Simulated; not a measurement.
# ZnS: response to strain

Aim: deform ZnS (zz strain of +1 %) and compute stress, forces and field gradients with LAPW, PAW and all-electron datasets made for the crystal.

Method: DFT PBE, scalar-relativistic.

**1. The structure to begin with**

Symmetry: P6_3mc, No. 186, hexagonal system. The conventional cell has a = 3.811 Å, b = 3.811 Å, c = 6.234 Å, α = 90.00°, β = 90.00°, γ = 120.00°. Zn (site symmetry 3m) is surrounded by 4 S at 2.31 to 2.40 Å. Around S (site symmetry 3m) lie 4 Zn at 2.31 to 2.40 Å.

As a file:

```
Zn S
1.0
     3.81100    0.00000    0.00000
    -1.90550    3.30042    0.00000
     0.00000    0.00000    6.23400
Zn S
2 2
Direct
  0.33333 0.66667 0.00000
  0.66667 0.33333 0.50000
  0.33333 0.66667 0.38500
  0.66667 0.33333 0.88500
```

Atoms are numbered in the order of the input: Zn1, Zn2, S3, S4.

**2. The deformed structure**

Space group P6_3mc before, P6_3mc after.

**3. Full-potential LAPW**

Input file input.yaml:

```yaml
crystal:
  lattice:
    - [3.8109987816, 0.0, 0.0]
    - [-1.9054993908, 3.3004217586, 0.0]
    - [0.0, 0.0, 6.29634]
  atoms:
    - { symbol: Zn, position: [0.3333333333, 0.6666666667, 0.0] }
    - { symbol: Zn, position: [0.6666666667, 0.3333333333, 0.5] }
    - { symbol: S, position: [0.3333333333, 0.6666666667, 0.385] }
    - { symbol: S, position: [0.6666666667, 0.3333333333, 0.885] }
kpoints:
  mp_grid: { grid: [8, 8, 5] }
  band_path:
    path:
      - [0.0, 0.0, 0.0]
      - [0.5, 0.0, 0.0]
      - [0.3333333333, 0.3333333333, 0.0]
      - [0.0, 0.0, 0.0]
      - [0.0, 0.0, 0.5]
      - [0.5, 0.0, 0.5]
      - [0.3333333333, 0.3333333333, 0.5]
      - [0.0, 0.0, 0.5]
      - [0.5, 0.0, 0.5]
    npoints: 5
scf:
  occupations: { method: fermi_dirac, width: 0.03 }
hamiltonian:
  xc: pbe
  pseudopotentials: { kind: all_electron, lapw: { basis_error: 0.001 } }
output:
  forces: true
  stress: true
  eigenvalues: true
```

Started as:

```bash
$ dft run input.yaml --threads 1 --pin off --max-ram 4096MiB --backend cpu --events-out ev --progress --plain --runs-dir out
```

What it wrote:

```text
LAPW: plane waves up to 8.689 Å⁻¹, error target 1.0e-3 eV per atom; small_component_spin mean_spin; S in spheres of 1.028 Å, 14 of its electrons in bands, Dirac shells []; Zn in spheres of 1.288 Å, 20 of its electrons in bands, Dirac shells []
Engine: dft
Pseudopotentials: kind: all_electron
Pseudopotential: Zn, LAPW, valence charge 20, Koelling and Harmon's equation, gaussian nucleus
Pseudopotential: S, LAPW, valence charge 14, Koelling and Harmon's equation, gaussian nucleus
Functional definition: PBE
  parameter kappa = 0.804
  parameter beta = 0.06672455060314922
  exchange = pbe_x(kappa = kappa, mu = beta*pi^2/3)
  correlation = pbe_c(beta = beta)
Crystal: 4 atoms, lattice volume = 79.195 Å³
Basis set: ecut = 287.6656409366253 eV, 881 PW (Γ), exchange–correlation at level 2
Bands: 41, of which v1, the nominal top of the filled ones, is band 34 counted from 1 (33 counted from 0)
Symmetry: 12 space group operations
Space group: P63mc (ITA 186), of the structure as read, at distance tolerance 4.3e-5 Å
k-points: 30 of 320 (time reversal used)
Non-local potential: Zn, projectors of the file, none
Non-local potential: S, projectors of the file, none
Initial density: superposition of atomic densities (chi_scale 0.1, normalization cell, long waves kept (reshape's long-wave potential 0.00 eV rms))
Initial wavefunctions: plane waves of lowest kinetic energy (no species holds an atomic orbital)
Functional: x = pbe(κ = 0.804, μ = 0.2195149727645171), c = pbe(β = 0.06672455060314922)
iter 1 solved again at ethr=3.13e-3 eV; its pass at ethr=1.00e-1 eV (dr2=2.13e0 eV) is discarded
SCF iter   1: F=—  HF=-119475.490829 eV  |F-HF|=—  |Δ(HF+E_count)|=         —  Δρ=4.06e-2  dr2=2.13e0  ethr=3.13e-3  ⟨swp⟩=2.0  Hψ=8340  notcnv=0
preconditioner: auto → Resta (q_TF=auto, 2.660 Å⁻¹)  ε∞=6.0  [insulator: Δε(μ)=2.448 eV  Ē_g=11.233 eV  σ=0.030 eV  W_gap=1.00  n_scr=22 (ndim 8)  ℏωp=25.0 eV  f_vac=0.106  D(μ)=0.00/eV (n_scr^D=0)  ε∞_Penn≈6.0]
SCF iter   2: F=—  HF=-119474.790186 eV  |F-HF|=—  |Δ(HF+E_count)|=   7.01e-1  Δρ=1.85e-2  dr2=3.93e-1  ethr=3.13e-3  ⟨swp⟩=2.8  Hψ=3625  notcnv=0
SCF iter   3: F=—  HF=-119474.692820 eV  |F-HF|=—  |Δ(HF+E_count)|=   9.74e-2  Δρ=1.25e-2  dr2=1.83e-1  ethr=5.78e-4  ⟨swp⟩=2.0  Hψ=3580  notcnv=0
SCF iter   4: F=—  HF=-119474.616574 eV  |F-HF|=—  |Δ(HF+E_count)|=   7.62e-2  Δρ=5.53e-3  dr2=2.94e-2  ethr=2.70e-4  ⟨swp⟩=2.4  Hψ=3599  notcnv=0  defer=1
iter 5 solved again at ethr=2.07e-6 eV; its pass at ethr=4.33e-5 eV (dr2=1.41e-3 eV) is discarded
SCF iter   5: F=—  HF=-119474.623945 eV  |F-HF|=—  |Δ(HF+E_count)|=         —  Δρ=1.16e-3  dr2=1.40e-3  ethr=2.07e-6  ⟨swp⟩=2.0  Hψ=6106  notcnv=0
the basis was enlarged: its passes take 3.6 MiB over the memory plan, 1 of 1 planned eigensolver slots
SCF iter   6: F=—  HF=-119474.625644 eV  |F-HF|=—  |Δ(HF+E_count)|=   1.70e-3  Δρ=4.15e-4  dr2=2.15e-4  ethr=2.07e-6  ⟨swp⟩=3.0  Hψ=3641  notcnv=0
SCF iter   7: F=—  HF=-119474.626120 eV  |F-HF|=—  |Δ(HF+E_count)|=   4.76e-4  Δρ=9.63e-5  dr2=1.23e-5  ethr=3.16e-7  ⟨swp⟩=3.0  Hψ=3802  notcnv=0
SCF iter   8: F=—  HF=-119474.626152 eV  |F-HF|=—  |Δ(HF+E_count)|=   3.23e-5  Δρ=2.68e-5  dr2=8.17e-7  ethr=1.81e-8  ⟨swp⟩=3.0  Hψ=3749  notcnv=0
SCF iter   9: F=-119474.626153 eV  HF=-119474.626153 eV  |F-HF|=2.71e-8  |Δ(HF+E_count)|=   8.54e-7  Δρ=5.69e-6  dr2=3.19e-8  ethr=1.20e-9  ⟨swp⟩=3.0  Hψ=3706  notcnv=0
SCF 1 converged in 9 iterations: F = -119474.626153 eV  dr2 = 3.19e-8
the search or the solves at the SCF's close seem to have found levels that the self-consistency loop had missed (the run counts 1). By its estimate they hold under 1e-12 electrons; where the run keeps them, the occupations were computed again with them
NSCF: frozen V_eff on 41 k-points
SCF converged after 9 iterations
Free energy (F): -119474.626153 eV
Harris-Foulkes:  -119474.626153 eV  (|F-HF|=2.71e-8)
Internal energy: -119474.626153 eV  (E = F + TS)
E sigma→0 (E₀):  -119474.626153 eV
Fermi energy:    8.370878 eV
--- Per-component energies (eV) ---
  E_band       = -3763.490724
  E_kinetic    = 121369.599540
  E_xc         = -5298.005946
  E_electrostatic = -235546.219747  (all electrons and nuclei)
  E_smearing   = -0.000000  (= −TS)
  E_closure    = 0.000000  (closes the sum)
  E_atoms      = -119460.994694  (free atoms, spherical and without spin; not in F)
  Σ components = -119474.626153   (vs F -119474.626153, Δ=0.00e0)
  Basis errors (estimates in eV, not in F): energy 4.5e-4 per atom: plane waves 4.1e-4 (2.4e-4 summed), levels above the bands 1.2e-92, relativity 2.5e-8, radial functions 4.0e-5, core shells 1.6e-10; eigenvalues (radial functions only) 1.1e-6; not estimated: angular momenta, meshes, grids; target (lapw.basis_error) 1.0e-3; muffin-tin radii S 1.028 Å, Zn 1.288 Å
--- Forces (eV/Å), atoms counted from 1 ---
  atom   1  Zn    -0.00000000     0.00000000     0.35199971
  atom   2  Zn    -0.00000000    -0.00000000     0.35199971
  atom   3  S      0.00000000     0.00000000    -0.35201449
  atom   4  S      0.00000000    -0.00000000    -0.35201449
  max |Σ_I F_I| component: 2.96e-5 eV/Å
--- Stress (GPa, compression-positive) ---
        2.701083       0.000000       0.000000
        0.000000       2.701083       0.000000
        0.000000       0.000000      -0.392580
  P = ⅓ Tr σ = 1.6699 GPa (16.699 kbar)
--- Band table (eV; the first three rows and the last of 30) ---
  k-point 0: bands = ["-197.3844", "-197.3844", "-142.1584", "-142.1584", "-142.1584", "-142.1584", "-142.1525", "-142.1525", "-117.5942", "-117.5942", "-71.7681", "-71.7679", "-71.7614", "-71.7614", "-71.7614", "-71.7614", "-5.8719", "-4.9906", "0.9207", "0.9207", "0.9819", "0.9819", "1.0007", "1.3971", "1.3971", "1.4721", "1.4721", "1.6202", "2.1681", "6.4505", "6.4505", "7.2341", "7.2545", "7.2545", "9.4558", "10.3032", "13.5849", "13.5849", "13.7487", "14.8485", "14.8485"]
  k-point 1: bands = ["-197.3844", "-197.3844", "-142.1584", "-142.1584", "-142.1584", "-142.1584", "-142.1525", "-142.1525", "-117.5942", "-117.5942", "-71.7680", "-71.7679", "-71.7614", "-71.7614", "-71.7614", "-71.7614", "-5.7991", "-5.0887", "0.9245", "0.9245", "0.9740", "0.9740", "0.9978", "1.3220", "1.4059", "1.4059", "1.4666", "1.4666", "2.7797", "6.4663", "6.5218", "6.5218", "7.1715", "7.1715", "10.1135", "10.4041", "13.5069", "13.6390", "13.6390", "14.6353", "14.6353"]
  k-point 2: bands = ["-197.3844", "-197.3844", "-142.1584", "-142.1584", "-142.1584", "-142.1584", "-142.1525", "-142.1525", "-117.5942", "-117.5942", "-71.7680", "-71.7680", "-71.7614", "-71.7614", "-71.7614", "-71.7614", "-5.5988", "-5.3291", "0.9364", "0.9364", "0.9553", "0.9553", "1.0090", "1.0912", "1.4273", "1.4273", "1.4505", "1.4505", "3.8685", "5.1572", "6.7134", "6.7134", "6.9611", "6.9611", "10.6595", "10.7651", "13.5707", "13.8392", "13.8392", "14.2067", "14.2067"]
  k-point 29: bands = ["-197.3844", "-197.3844", "-142.1585", "-142.1585", "-142.1584", "-142.1584", "-142.1525", "-142.1525", "-117.5942", "-117.5942", "-71.7680", "-71.7680", "-71.7615", "-71.7615", "-71.7615", "-71.7615", "-4.7320", "-4.6905", "1.0596", "1.1158", "1.1201", "1.1709", "1.2910", "1.2940", "1.4076", "1.4105", "1.7056", "1.7500", "2.4928", "2.6170", "4.1381", "4.5975", "5.7779", "6.0066", "11.6338", "11.9421", "13.2756", "13.7306", "14.3705", "14.8817", "16.6908"]
```

Wall time 31 s (1 thread of Intel Xeon 6975P-C (Granite Rapids), shared host); peak memory 0.43 GiB.

This run gives: pressure 1.67 GPa; gap 2.20 eV, direct at Γ; largest force 0.352 eV/Å.

**4. Frozen-core PAW**

Input file input.yaml:

```yaml
crystal:
  lattice:
    - [3.8109987816, 0.0, 0.0]
    - [-1.9054993908, 3.3004217586, 0.0]
    - [0.0, 0.0, 6.29634]
  atoms:
    - { symbol: Zn, position: [0.3333333333, 0.6666666667, 0.0] }
    - { symbol: Zn, position: [0.6666666667, 0.3333333333, 0.5] }
    - { symbol: S, position: [0.3333333333, 0.6666666667, 0.385] }
    - { symbol: S, position: [0.6666666667, 0.3333333333, 0.885] }
kpoints:
  mp_grid: { grid: [8, 8, 5] }
scf:
  occupations: { method: fermi_dirac, width: 0.03 }
hamiltonian:
  xc: pbe
  pseudopotentials: { kind: paw }
output:
  forces: true
  stress: true
  eigenvalues: true
  efg: { contact_densities: true }
```

Started as:

```bash
$ dft run input.yaml --threads 1 --pin off --max-ram 4096MiB --backend cpu --events-out ev --progress --plain --runs-dir out
```

What it wrote:

```text
Engine: dft
Pseudopotentials: kind: paw
Pseudopotential: Zn, paw, valence charge 12, recommended cutoff 420 eV (normal)
Pseudopotential: S, paw, valence charge 6, recommended cutoff 420 eV (normal)
Functional definition: PBE
  parameter kappa = 0.804
  parameter beta = 0.06672455060314922
  exchange = pbe_x(kappa = kappa, mu = beta*pi^2/3)
  correlation = pbe_c(beta = beta)
Crystal: 4 atoms, lattice volume = 79.195 Å³
Basis set: ecut = 420 eV, 1521 PW (Γ), exchange–correlation on 54×54×90 points (8 copies of the dense FFT grid, shifted against one another)
Bands: 22, of which v1, the nominal top of the filled ones, is band 18 counted from 1 (17 counted from 0)
Symmetry: 12 space group operations
Space group: P63mc (ITA 186), of the structure as read, at distance tolerance 4.3e-5 Å
k-points: 30 of 320 (time reversal used)
Non-local potential: Zn, projectors of the file, l = 0: 2, l = 1: 2, l = 2: 3, l = 3: 1
Non-local potential: S, projectors of the file, l = 0: 2, l = 1: 2, l = 2: 2
PAW form: soft (Blöchl's): semilocal exchange-correlation on the pseudo side does not see the compensation charge
PAW one-centre angular grid: Zn, 590 points (default); XC on 64 Gauss nodes
PAW one-centre angular grid: S, 110 points (default); XC on 64 Gauss nodes
Initial density: superposition of atomic densities (neutral atoms: chi_scale 0, normalization atom), corrected by the library's trained network
Initial wavefunctions: pseudopotential atomic-orbital guess
Functional: x = pbe(κ = 0.804, μ = 0.2195149727645171), c = pbe(β = 0.06672455060314922)
SCF iter   1: F=—  HF=-8445.421363 eV  |F-HF|=—  |Δ(HF+E_count)|=         —  Δρ=5.16e-4  dr2=2.00e-4  ethr=1.77e-3  ⟨swp⟩=6.1  Hψ=3243  notcnv=0
preconditioner: auto → Resta (q_TF=auto, 2.392 Å⁻¹)  ε∞=6.6  [insulator: Δε(μ)=2.193 eV  Ē_g=10.621 eV  σ=0.030 eV  W_gap=1.00  n_scr=22 (ndim 8)  ℏωp=25.0 eV  f_vac=0.040  D(μ)=0.00/eV (n_scr^D=0)  ε∞_Penn≈6.6]
SCF iter   2: F=—  HF=-8445.421744 eV  |F-HF|=—  |Δ(HF+E_count)|=   3.81e-4  Δρ=4.26e-4  dr2=1.16e-4  ethr=5.54e-7  ⟨swp⟩=2.7  Hψ=1582  notcnv=0
SCF iter   3: F=—  HF=-8445.421828 eV  |F-HF|=—  |Δ(HF+E_count)|=   8.35e-5  Δρ=1.59e-4  dr2=1.34e-5  ethr=3.21e-7  ⟨swp⟩=2.0  Hψ=1159  notcnv=0
SCF iter   4: F=—  HF=-8445.421767 eV  |F-HF|=—  |Δ(HF+E_count)|=   6.07e-5  Δρ=7.41e-5  dr2=4.73e-6  ethr=3.72e-8  ⟨swp⟩=2.0  Hψ=1198  notcnv=0
SCF iter   5: F=—  HF=-8445.421767 eV  |F-HF|=—  |Δ(HF+E_count)|=   5.70e-7  Δρ=2.91e-5  dr2=5.93e-7  ethr=1.31e-8  ⟨swp⟩=2.4  Hψ=1088  notcnv=0
SCF iter   6: F=-8445.421767 eV  HF=-8445.421767 eV  |F-HF|=1.85e-8  |Δ(HF+E_count)|=   4.70e-7  Δρ=1.08e-5  dr2=7.35e-8  ethr=2.78e-10  ⟨swp⟩=3.0  Hψ=2695  notcnv=0
SCF 1 converged in 6 iterations: F = -8445.421767 eV  dr2 = 7.35e-8
SCF converged after 6 iterations
Free energy (F): -8445.421767 eV
Harris-Foulkes:  -8445.421767 eV  (|F-HF|=1.85e-8)
Internal energy: -8445.421767 eV  (E = F + TS)
E sigma→0 (E₀):  -8445.421767 eV
Fermi energy:    6.851019 eV
--- Per-component energies (eV) ---
  E_band       = 8.771546
  E_kinetic    = 476.758852
  E_local      = -4094.954682  (includes V_loc(G=0)·N_el)
  E_nonlocal   = 1285.571656
  E_hartree    = 1712.663093
  E_xc         = -468.830085
  E_vxc        = -279.142847  (∫ρ·V_xc dr)
  E_paw        = -4857.124388  (= ΣΔE_a)
  E_vpaw       = -804.783257  (= ΣTr[D̂ρ^β])
  E_aug_tail   = -0.000721  (compensation charges beyond the density's cutoff)
  E_ewald      = -2499.505493
  E_smearing   = -0.000000  (= −TS)
  E_closure    = -0.000000  (closes the sum)
  Σ components = -8445.421767   (vs F -8445.421767, Δ=0.00e0)
--- Forces (eV/Å), atoms counted from 1 ---
  atom   1  Zn     0.00000000    -0.00000000     0.35227669
  atom   2  Zn     0.00000000     0.00000000     0.35227669
  atom   3  S      0.00000000    -0.00000000    -0.35229048
  atom   4  S      0.00000000     0.00000000    -0.35229048
  max |Σ_I F_I| component: 2.76e-5 eV/Å
--- Stress (GPa, compression-positive) ---
        2.689577       0.000000       0.000000
        0.000000       2.689577       0.000000
        0.000000       0.000000      -0.409276
  P = ⅓ Tr σ = 1.6566 GPa (16.566 kbar)
--- PAW observables at the nuclei: V_zz in 10²¹ V/m², potentials from the cell's mean, atoms counted from 1 ---
  atom   1  Zn V_zz =    +2.198186   η = 0.0000   by run symmetry: allowed
            electrostatic potential = -3941.530356 V   contact ρ = 166603.753023 e/Å³
  atom   2  Zn V_zz =    +2.198186   η = 0.0000   by run symmetry: allowed
            electrostatic potential = -3941.530356 V   contact ρ = 166603.753023 e/Å³
  atom   3  S  V_zz =    -0.479185   η = 0.0000   by run symmetry: allowed
            electrostatic potential = -1632.994599 V   contact ρ = 19765.048875 e/Å³
  atom   4  S  V_zz =    -0.479185   η = 0.0000   by run symmetry: allowed
            electrostatic potential = -1632.994599 V   contact ρ = 19765.048875 e/Å³
--- Band table (eV; the first three rows and the last of 30) ---
  k-point 0: bands = ["-7.3935", "-6.5115", "-0.5981", "-0.5981", "-0.5366", "-0.5366", "-0.5181", "-0.1205", "-0.1205", "-0.0456", "-0.0456", "0.1013", "0.6467", "4.9313", "4.9313", "5.7156", "5.7363", "5.7363", "7.9343", "8.7816", "12.0637", "12.0637"]
  k-point 1: bands = ["-7.3206", "-6.6097", "-0.5943", "-0.5943", "-0.5447", "-0.5447", "-0.5211", "-0.1974", "-0.1117", "-0.1117", "-0.0511", "-0.0511", "1.2590", "4.9474", "5.0027", "5.0027", "5.6532", "5.6532", "8.5922", "8.8823", "11.9852", "12.1178"]
  k-point 2: bands = ["-7.1203", "-6.8503", "-0.5823", "-0.5823", "-0.5634", "-0.5634", "-0.5099", "-0.4280", "-0.0904", "-0.0904", "-0.0672", "-0.0672", "2.3484", "3.6378", "5.1945", "5.1945", "5.4425", "5.4425", "9.1377", "9.2434", "12.0490", "12.3181"]
  k-point 29: bands = ["-6.2527", "-6.2112", "-0.4591", "-0.4027", "-0.3985", "-0.3478", "-0.2276", "-0.2245", "-0.1102", "-0.1072", "0.1871", "0.2316", "0.9718", "1.0961", "2.6171", "3.0769", "4.2576", "4.4864", "10.1131", "10.4214", "11.7551", "12.2096"]
```

It took 3.5 s on 1 thread of Intel Xeon 6975P-C (Granite Rapids), shared host; peak memory 0.41 GiB.

This run gives: pressure 1.66 GPa; gap on the k mesh 2.20 eV; largest force 0.352 eV/Å; Vzz Zn1 2.20 (η = 0.00), S3 -0.48 (η = 0.00) (10²¹ V/m²).

[end of part 1 of 2]
